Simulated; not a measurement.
# CO2 on W (100), part 3 of 4

Aim: for W, adsorb CO2 from several starts and take the binding apart.

DFT PBE, scalar-relativistic, plane waves, PAW.

## 4. The lowest end once more, with its density

The COD cell was measured well above room temperature, so it is larger than a cold one.

The input, input.yaml:

```yaml
crystal:
  lattice:
    - [6.3671172895, 0.0, 0.0]
    - [0.0, 6.3671172895, 0.0]
    - [0.0, 0.0, 24.3671172895]
  atoms:
    - { symbol: W, position: [0.25, 0.75, 0.3283113019] }
    - { symbol: W, position: [0.25, 0.25, 0.3283113019] }
    - { symbol: W, position: [0.75, 0.75, 0.3283113019] }
    - { symbol: W, position: [0.75, 0.25, 0.3283113019] }
    - { symbol: W, position: [0.5, 0.5, 0.3936361946] }
    - { symbol: W, position: [0.5, 0.0, 0.3936361946] }
    - { symbol: W, position: [0.0, 0.5, 0.3936361946] }
    - { symbol: W, position: [0.0, 0.0, 0.3936361946] }
    - { symbol: W, position: [0.7513700063, 0.2485342429, 0.4582350388] }
    - { symbol: W, position: [0.7481595143, 0.7518410284, 0.4583567024] }
    - { symbol: W, position: [0.2481840987, 0.2518272571, 0.4583858189] }
    - { symbol: W, position: [0.2522738222, 0.7477192775, 0.4585741633] }
    - { symbol: W, position: [0.0043778805, -0.0044224929, 0.5242112913] }
    - { symbol: W, position: [-0.0041200085, 0.5048896376, 0.5245336533] }
    - { symbol: W, position: [0.495040498, 0.0041734645, 0.5245554338] }
    - { symbol: W, position: [0.503786513, 0.4961038542, 0.5245024007] }
    - { symbol: W, position: [0.2781039693, 0.7216156404, 0.5865602868] }
    - { symbol: W, position: [0.2190100871, 0.2779324525, 0.5850299074] }
    - { symbol: W, position: [0.7220114811, 0.7805423754, 0.5849162765] }
    - { symbol: W, position: [0.7804304555, 0.2202025891, 0.5851689083] }
    - { symbol: O, position: [-0.0177114956, -0.0903536217, 0.7433316912] }
    - { symbol: C, position: [0.1089957695, -0.1624993494, 0.7145260979] }
    - { symbol: O, position: [0.2417946761, -0.2387787234, 0.6871887971] }
basis:
  ecutwfc: 420
kpoints:
  mp_grid: { grid: [3, 3, 1] }
hamiltonian:
  xc: pbe
scf:
  occupations: { method: gaussian, width: 0.1 }
output:
  forces: true
  eigenvalues: true
  write_density: true
  volumetric_format: npy
efield:
  axis: 3
  dipole_correction: true
  ramp_width: 0.04
```

Started as:

```bash
$ dft run input.yaml --threads 4 --pin off --max-ram 10240MiB --backend cpu --events-out ev --progress --plain --runs-dir out
```

The log of the run:

```text
[... 39 lines left out ...]
SCF 1 converged in 10 iterations: F = -209060.526719 eV  dr2 = 8.57e-8
SCF converged after 10 iterations
Free energy (F): -209060.526719 eV
Harris-Foulkes:  -209060.526719 eV  (|F-HF|=1.98e-7)
Internal energy: -209060.411970 eV  (E = F + TS)
E sigma→0 (E₀):  -209060.469345 eV
Entropy (-TS):   -0.114748 eV (-4.989 meV/atom)
Fermi energy:    4.992542 eV
Dipole field:    D = 0.019144 V/Å  (p = 0.104508 e·Å, saw-weighted, corrected)
Work function:   Φ+ = 3.6903 eV   Φ− = 4.1567 eV
Levels:          The Fermi level and band energies are counted from a zero that moves with the ramp; work functions are not
--- Per-component energies (eV) ---
  E_band       = -6616.084416
  E_kinetic    = 9380.971194
  E_local      = -337052.152058  (includes V_loc(G=0)·N_el)
  E_nonlocal   = 154.234494
  E_hartree    = 164222.528482
  E_xc         = -5497.759835
  E_vxc        = -4974.867615  (∫ρ·V_xc dr)
  E_paw        = -171666.335626  (= ΣΔE_a)
  E_vpaw       = -2578.201197  (= ΣTr[D̂ρ^β])
  E_aug_tail   = 0.003653  (compensation charges beyond the density's cutoff)
  E_efield     = 0.001000  (sawtooth field / dipole correction)
  E_vefield    = 8.823219  (∫n·V_field dr)
  E_ewald      = 131398.096726
  E_smearing   = -0.114748  (= −TS)
  E_closure    = -0.000000  (closes the sum)
  Σ components = -209060.526719   (vs F -209060.526719, Δ=0.00e0)
--- Forces (eV/Å), atoms counted from 1 ---
  atom   1  W     -0.02834058     0.02607885     1.53452265
  atom   2  W     -0.00908612     0.00436014     1.52147985
  atom   3  W      0.00024208     0.00498268     1.51753845
  atom   4  W      0.00205288     0.00187190     1.49791584
  atom   5  W      0.01048622    -0.01319657    -1.49770138
  atom   6  W     -0.01722549    -0.02957514    -1.50965656
  atom   7  W      0.02479958     0.01558306    -1.52031606
  atom   8  W      0.01213917    -0.01083093    -1.55063603
  atom   9  W      0.00062403     0.00322021    -0.00103121
  atom  10  W     -0.00282855    -0.00184180    -0.00065880
  atom  11  W     -0.00136492     0.00294785    -0.00012006
  atom  12  W      0.00175568    -0.00158128    -0.00740297
  atom  13  W     -0.00850238     0.00213719     0.00398065
  atom  14  W     -0.00360363    -0.00436553    -0.00143889
  atom  15  W      0.00751417    -0.00008630     0.00169050
  atom  16  W      0.00488008     0.00351694     0.00157164
  atom  17  W      0.00678693    -0.00269953     0.00020229
  atom  18  W     -0.00130855    -0.00061982    -0.00282257
  atom  19  W      0.00331981     0.00325644     0.00870368
  atom  20  W      0.00301044    -0.00342512     0.00202239
  atom  21  O     -0.01773899    -0.00044801    -0.00621317
  atom  22  C      0.03733349    -0.00069891     0.02100712
  atom  23  O     -0.02488872     0.00135637    -0.01234637
  max |Σ_I F_I| component: 2.91e-4 eV/Å
--- Band table (eV; the first three rows and the last of 5) ---
  k-point 0: bands = ["-69.0899", "-69.0513", "-69.0427", "-69.0377", "-69.0255", "-69.0018", "-68.9813", "-68.9758", "-68.9704", "-68.9420", "-68.9050", "-68.8830", "-68.8709", "-68.8706", "-68.8623", "-68.8447", "-68.8405", "-68.8317", "-68.8283", "-68.7935", "-33.9401", "-33.9346", "-33.9292", "-33.8522", "-33.8022", "-33.7994", "-33.6826", "-33.6671", "-33.6610", "-33.5955", "-33.5911", "-33.5472", "-33.5004", "-33.4964", "-33.4857", "-33.4580", "-33.4105", "-33.3828", "-33.3736", "-33.3287", "-33.3284", "-33.2952", "-33.2891", "-33.2734", "-33.2467", "-33.2406", "-33.2392", "-33.1928", "-33.1914", "-33.1802", "-33.1571", "-33.0990", "-33.0851", "-33.0694", "-33.0504", "-33.0499", "-33.0445", "-33.0442", "-33.0225", "-33.0210", "-32.9927", "-32.9666", "-32.9520", "-32.9198", "-32.8850", "-32.8834", "-32.8651", "-32.8182", "-32.8073", "-32.8002", "-32.7883", "-32.7807", "-32.7601", "-32.7553", "-32.7423", "-32.6685", "-32.6538", "-32.6250", "-32.6236", "-32.6002", "-20.8679", "-19.8981", "-6.0958", "-4.6867", "-4.4211", "-4.3954", "-3.7788", "-1.9289", "-1.0832", "-0.9295", "-0.8198", "-0.8138", "-0.7198", "-0.7133", "-0.5021", "-0.3296", "-0.3123", "-0.2018", "-0.1350", "-0.1333", "0.2538", "0.7405", "0.7835", "0.7914", "0.7982", "0.8320", "0.9092", "1.0727", "1.5929", "1.5947", "1.6271", "1.9235", "1.9321", "1.9878", "1.9898", "2.0777", "2.0916", "2.3777", "2.3816", "2.4706", "2.6328", "2.6822", "2.6887", "2.7057", "2.7181", "3.2174", "3.2378", "3.4985", "3.5331", "3.6298", "3.6618", "3.8438", "3.8793", "3.8962", "3.9012", "3.9162", "3.9266", "4.1926", "4.2265", "4.2389", "4.6138", "4.7155", "4.7337", "4.7663", "4.7955", "4.8002", "4.8434", "4.9605", "5.0236", "5.0895", "5.1416", "5.1429", "5.8582", "5.8661", "6.1467", "6.1529", "6.2428", "6.3405", "6.3651", "6.4080", "6.5255", "6.5421", "6.5605", "6.5799", "6.5929", "6.6396", "6.7549", "6.8406", "6.9489", "6.9723", "7.1355", "7.1489", "7.2960", "7.3972", "7.4820", "7.4954", "7.5601", "7.5799"]
  k-point 1: bands = ["-69.0798", "-69.0592", "-69.0439", "-69.0395", "-69.0241", "-68.9974", "-68.9865", "-68.9759", "-68.9723", "-68.9435", "-68.9070", "-68.8818", "-68.8687", "-68.8645", "-68.8623", "-68.8500", "-68.8431", "-68.8342", "-68.8155", "-68.7996", "-33.9000", "-33.8876", "-33.8705", "-33.7817", "-33.7625", "-33.7453", "-33.7220", "-33.7016", "-33.6863", "-33.6282", "-33.6096", "-33.5751", "-33.5297", "-33.4957", "-33.4594", "-33.4494", "-33.4402", "-33.4213", "-33.4089", "-33.3373", "-33.3261", "-33.3195", "-33.3061", "-33.2899", "-33.2765", "-33.2537", "-33.2408", "-33.2293", "-33.2233", "-33.1903", "-33.1691", "-33.1571", "-33.1085", "-33.1010", "-33.0877", "-33.0562", "-33.0318", "-33.0029", "-32.9668", "-32.9393", "-32.9279", "-32.9213", "-32.9078", "-32.8856", "-32.8637", "-32.8505", "-32.8474", "-32.8381", "-32.8244", "-32.8104", "-32.7908", "-32.7854", "-32.7737", "-32.7535", "-32.7395", "-32.7050", "-32.6653", "-32.6372", "-32.6282", "-32.6145", "-20.8678", "-19.8981", "-6.0950", "-4.6840", "-4.4206", "-4.3988", "-3.1868", "-1.7194", "-1.5260", "-1.0774", "-0.9213", "-0.8869", "-0.2570", "-0.2357", "-0.2121", "-0.1210", "-0.1137", "-0.0138", "0.1888", "0.2001", "0.4594", "0.6051", "0.7339", "0.7558", "0.8260", "1.0748", "1.0870", "1.1183", "1.3759", "1.4006", "1.5728", "1.8604", "1.8776", "1.8921", "1.9769", "2.0319", "2.1763", "2.2838", "2.3862", "2.4432", "2.5564", "2.6558", "2.6918", "2.7592", "2.8069", "3.0169", "3.1759", "3.2322", "3.2468", "3.4076", "3.4324", "3.4843", "3.5138", "3.5528", "3.6985", "3.7887", "3.8326", "4.0675", "4.0841", "4.1901", "4.2408", "4.2555", "4.3101", "4.3899", "4.7418", "4.8918", "4.9676", "5.0384", "5.1452", "5.1526", "5.2553", "5.4065", "5.4659", "5.5806", "5.7375", "5.7890", "5.9483", "6.0446", "6.0930", "6.1461", "6.1747", "6.2055", "6.3026", "6.4166", "6.4836", "6.5433", "6.6082", "6.6307", "6.6721", "6.8030", "6.9011", "6.9784", "7.0687", "7.1369", "7.2211", "7.2957", "7.3742", "7.4849"]
  k-point 2: bands = ["-69.0798", "-69.0592", "-69.0438", "-69.0397", "-69.0241", "-68.9974", "-68.9865", "-68.9760", "-68.9722", "-68.9437", "-68.9066", "-68.8821", "-68.8687", "-68.8647", "-68.8622", "-68.8500", "-68.8434", "-68.8337", "-68.8157", "-68.7995", "-33.9009", "-33.8874", "-33.8700", "-33.7818", "-33.7623", "-33.7454", "-33.7217", "-33.7018", "-33.6862", "-33.6281", "-33.6097", "-33.5748", "-33.5297", "-33.4956", "-33.4584", "-33.4497", "-33.4397", "-33.4228", "-33.4086", "-33.3378", "-33.3260", "-33.3196", "-33.3059", "-33.2902", "-33.2764", "-33.2537", "-33.2410", "-33.2293", "-33.2231", "-33.1904", "-33.1683", "-33.1576", "-33.1085", "-33.1006", "-33.0885", "-33.0559", "-33.0319", "-33.0035", "-32.9659", "-32.9390", "-32.9281", "-32.9211", "-32.9077", "-32.8859", "-32.8638", "-32.8505", "-32.8473", "-32.8377", "-32.8246", "-32.8111", "-32.7908", "-32.7855", "-32.7740", "-32.7529", "-32.7392", "-32.7052", "-32.6655", "-32.6363", "-32.6291", "-32.6142", "-20.8678", "-19.8982", "-6.0939", "-4.6835", "-4.4274", "-4.3959", "-3.1869", "-1.7203", "-1.5270", "-1.0736", "-0.9155", "-0.8849", "-0.2576", "-0.2355", "-0.2118", "-0.1208", "-0.1129", "-0.0138", "0.1894", "0.1999", "0.4593", "0.6058", "0.7328", "0.7560", "0.8259", "1.0745", "1.0873", "1.1170", "1.3761", "1.4003", "1.5735", "1.8596", "1.8789", "1.8924", "1.9777", "2.0318", "2.1766", "2.2828", "2.3858", "2.4434", "2.5567", "2.6561", "2.6921", "2.7595", "2.8069", "3.0177", "3.1761", "3.2319", "3.2455", "3.4064", "3.4308", "3.4844", "3.5134", "3.5519", "3.6985", "3.7881", "3.8324", "4.0661", "4.0843", "4.1892", "4.2397", "4.2539", "4.3111", "4.3895", "4.7417", "4.8925", "4.9606", "5.0404", "5.1452", "5.1523", "5.2554", "5.4089", "5.4666", "5.5794", "5.7378", "5.7899", "5.9510", "6.0428", "6.0926", "6.1464", "6.1738", "6.2055", "6.3035", "6.4176", "6.4875", "6.5426", "6.6128", "6.6347", "6.6740", "6.8230", "6.8996", "6.9718", "7.0812", "7.1371", "7.2315", "7.2768", "7.3649", "7.4821"]
  k-point 4: bands = ["-69.0716", "-69.0577", "-69.0498", "-69.0438", "-69.0235", "-68.9932", "-68.9853", "-68.9800", "-68.9755", "-68.9402", "-68.9147", "-68.8791", "-68.8642", "-68.8631", "-68.8621", "-68.8547", "-68.8481", "-68.8213", "-68.8189", "-68.8019", "-33.8521", "-33.8439", "-33.8402", "-33.7680", "-33.7334", "-33.7301", "-33.7183", "-33.6560", "-33.6196", "-33.6195", "-33.6060", "-33.5882", "-33.5410", "-33.5228", "-33.5022", "-33.4838", "-33.4569", "-33.4550", "-33.4410", "-33.4253", "-33.3387", "-33.3357", "-33.2953", "-33.2873", "-33.2705", "-33.2614", "-33.2398", "-33.2345", "-33.2272", "-33.2019", "-33.1864", "-33.1789", "-33.1521", "-33.1158", "-33.1021", "-33.0937", "-32.9831", "-32.9746", "-32.9729", "-32.9291", "-32.9094", "-32.9079", "-32.9033", "-32.8832", "-32.8768", "-32.8564", "-32.8281", "-32.8220", "-32.8099", "-32.7982", "-32.7954", "-32.7858", "-32.7687", "-32.7627", "-32.7271", "-32.6796", "-32.6752", "-32.6440", "-32.6273", "-32.6245", "-20.8678", "-19.8982", "-6.0933", "-4.6821", "-4.4269", "-4.3995", "-2.6336", "-1.2946", "-1.2858", "-1.1181", "-0.9722", "-0.9112", "-0.5862", "-0.2842", "-0.2682", "0.3688", "0.4089", "0.4273", "0.4725", "0.4977", "0.7471", "0.9680", "1.0477", "1.0528", "1.1661", "1.1689", "1.2504", "1.2594", "1.3107", "1.4017", "1.4031", "1.5040", "1.8740", "1.9437", "1.9461", "2.0643", "2.1904", "2.1913", "2.2329", "2.2831", "2.4892", "2.5009", "2.5953", "2.6114", "2.6140", "2.6524", "2.6835", "2.7719", "2.8353", "2.9125", "3.0097", "3.0130", "3.0382", "3.1681", "3.2565", "3.2701", "3.4008", "3.6944", "3.7199", "3.9773", "4.1257", "4.1786", "4.1914", "4.5758", "4.6469", "4.6571", "4.7059", "4.8771", "4.8976", "4.9706", "5.1134", "5.2450", "5.2940", "5.3777", "5.5299", "5.7109", "5.7817", "5.9453", "6.0958", "6.1365", "6.3167", "6.3470", "6.3845", "6.4060", "6.5111", "6.6090", "6.6219", "6.7764", "6.8561", "6.8870", "6.9296", "7.0667", "7.1565", "7.1868", "7.3060", "7.4401", "7.5072", "7.6265"]
```

Wall time 20 s (4 threads of Intel Xeon 6975P-C (Granite Rapids), shared host); peak memory 3.1 GiB.

Read from this run: work function 3.69 eV (top face), 4.16 eV (bottom face); dipole along +c 0.105 e·Å per cell.

Plane-averaged electrostatic potential energy of an electron across the slab, counted from the Fermi level:

(z (Å), V (eV)): (2.17, 4.16), (2.71, 4.16), (2.98, 4.16), (3.52, 4.15), (4.06, 4.15), (4.33, 4.14), (4.87, 4.11), (5.41, 4.01), (5.69, 3.90), (6.23, 3.29), (6.77, 1.34), (7.04, -0.99), (7.58, -10.54), (7.85, -13.96), (8.39, -12.08), (8.93, -9.28), (9.21, -12.31), (9.75, -14.76), (10.29, -9.75), (10.56, -10.31), (11.10, -15.10), (11.64, -11.54), (11.91, -9.11), (12.45, -13.29), (13.00, -14.51), (13.27, -12.06), (13.81, -12.26), (14.35, -14.41), (14.62, -11.53), (15.16, -1.80), (15.70, 2.29), (15.97, 2.89), (16.52, 1.82), (17.06, 0.70), (17.33, 0.62), (17.87, 0.90), (18.41, 2.09), (18.68, 3.00), (19.22, 3.62), (19.49, 3.67), (20.04, 3.69), (20.58, 3.69), (20.85, 3.69), (21.39, 3.69), (21.93, 3.69), (22.20, 3.69), (22.74, 3.69), (23.28, 3.69), (23.55, 3.69), (24.10, 3.69)

Density in a lattice plane of the grid's cell (edges 6.37 and 24.37 Å, at 0.761 of the third edge), which holds W and O. It is the smooth density of the valence electrons, not physical close to the nuclei.

Values in e/Å³, 12 rows by 6 columns:
```
0.00 0.00 0.00 0.00 0.00 0.00
0.00 0.00 0.00 0.00 0.00 0.00
0.38 0.15 0.02 0.00 0.00 0.05
0.04 1.23 0.81 0.02 0.02 0.02
0.18 2.11 4.80 0.40 5.03 2.42
0.28 0.41 0.42 0.26 0.41 0.41
0.27 0.40 0.42 0.27 0.42 0.41
0.25 3.97 3.97 0.25 3.97 3.97
0.02 0.02 0.02 0.02 0.02 0.02
0.00 0.00 0.00 0.00 0.00 0.00
0.00 0.00 0.00 0.00 0.00 0.00
0.00 0.00 0.00 0.00 0.00 0.00
```
Columns run along the first of these edges and rows up along the second, over one cell in 6 and 12 even steps from the bottom left corner. Atoms in the plane (fractional): W at (0.25, 0.33), W at (0.75, 0.33), W at (0.75, 0.46), W at (0.25, 0.46), W at (0.72, 0.58), O at (0.24, 0.69).

## 5. The slab alone, frozen as in the lowest end

input.yaml: that of step 4 with these lines changed.

```diff
@@ -26,5 +26,2 @@
     - { symbol: W, position: [0.7804304555, 0.2202025891, 0.5851689083] }
-    - { symbol: O, position: [-0.0177114956, -0.0903536217, 0.7433316912] }
-    - { symbol: C, position: [0.1089957695, -0.1624993494, 0.7145260979] }
-    - { symbol: O, position: [0.2417946761, -0.2387787234, 0.6871887971] }
 basis:
```

Started as:

```bash
$ dft run input.yaml --threads 4 --pin off --max-ram 10240MiB --backend cpu --events-out ev --progress --plain --runs-dir out
```

The log of the run (excerpt; [...] marks lines left out):

```text
[...]
SCF converged after 9 iterations
Free energy (F): -207675.582153 eV
[...]
E sigma→0 (E₀):  -207675.524346 eV
Entropy (-TS):   -0.115615 eV (-5.781 meV/atom)
Fermi energy:    4.474674 eV
Dipole field:    D = -0.006158 V/Å  (p = -0.033619 e·Å, saw-weighted, corrected)
Work function:   Φ+ = 4.3063 eV   Φ− = 4.1562 eV
[...]
  atom   2  W     -0.01393380     0.00948822     1.51449297
  atom   3  W     -0.00889667     0.01427336     1.51252861
  atom   4  W      0.00188893    -0.00156106     1.50334980
  atom   5  W      0.01252213    -0.01338839    -1.50599353
  atom   6  W     -0.01184586    -0.01178719    -1.50413153
  atom   7  W      0.00977536     0.00896367    -1.50516935
  atom   8  W      0.02195473    -0.02009390    -1.52086844
[...]
--- Band table (eV; the first three rows and the last of 5) ---
[...]
```

Run time: 14 s. Hardware: 4 threads of Intel Xeon 6975P-C (Granite Rapids), shared host; peak memory 3 GiB.

This gives work function 4.31 eV (top face), 4.16 eV (bottom face); dipole along +c -0.034 e·Å per cell.

The maps below are laid out on this run's own conventional cell (a, b, c = 9.004, 9.004, 24.367 Å).

Density in a lattice plane of the grid's cell (edges 9.00 and 24.37 Å, at 0.000 of the third edge), which holds W. It is the smooth density of the valence electrons, not physical close to the nuclei.

Ten even steps from ' ' (0.00 e/Å³) to '@' (5.07 e/Å³):
```
                
                
                
                
                
                
                
    @@..    @@..
**  ....**  ::..
##  ..  ##  ..  
    @@      @@  
%%      %%      
    %%      %%  
    ++      ++  
                
                
                
                
                
                
```
Columns run along the first of these edges and rows up along the second, over one cell in 8 and 20 even steps from the bottom left corner. Atoms in the plane (fractional): W at (0.25, 0.33), W at (0.75, 0.33), W at (0.50, 0.39), W at (0.00, 0.39), W at (0.75, 0.46), W at (0.25, 0.46), W at (0.00, 0.52), W at (0.50, 0.52), W at (0.28, 0.59), W at (0.78, 0.59).

(Part 3 of 4 ends here.)
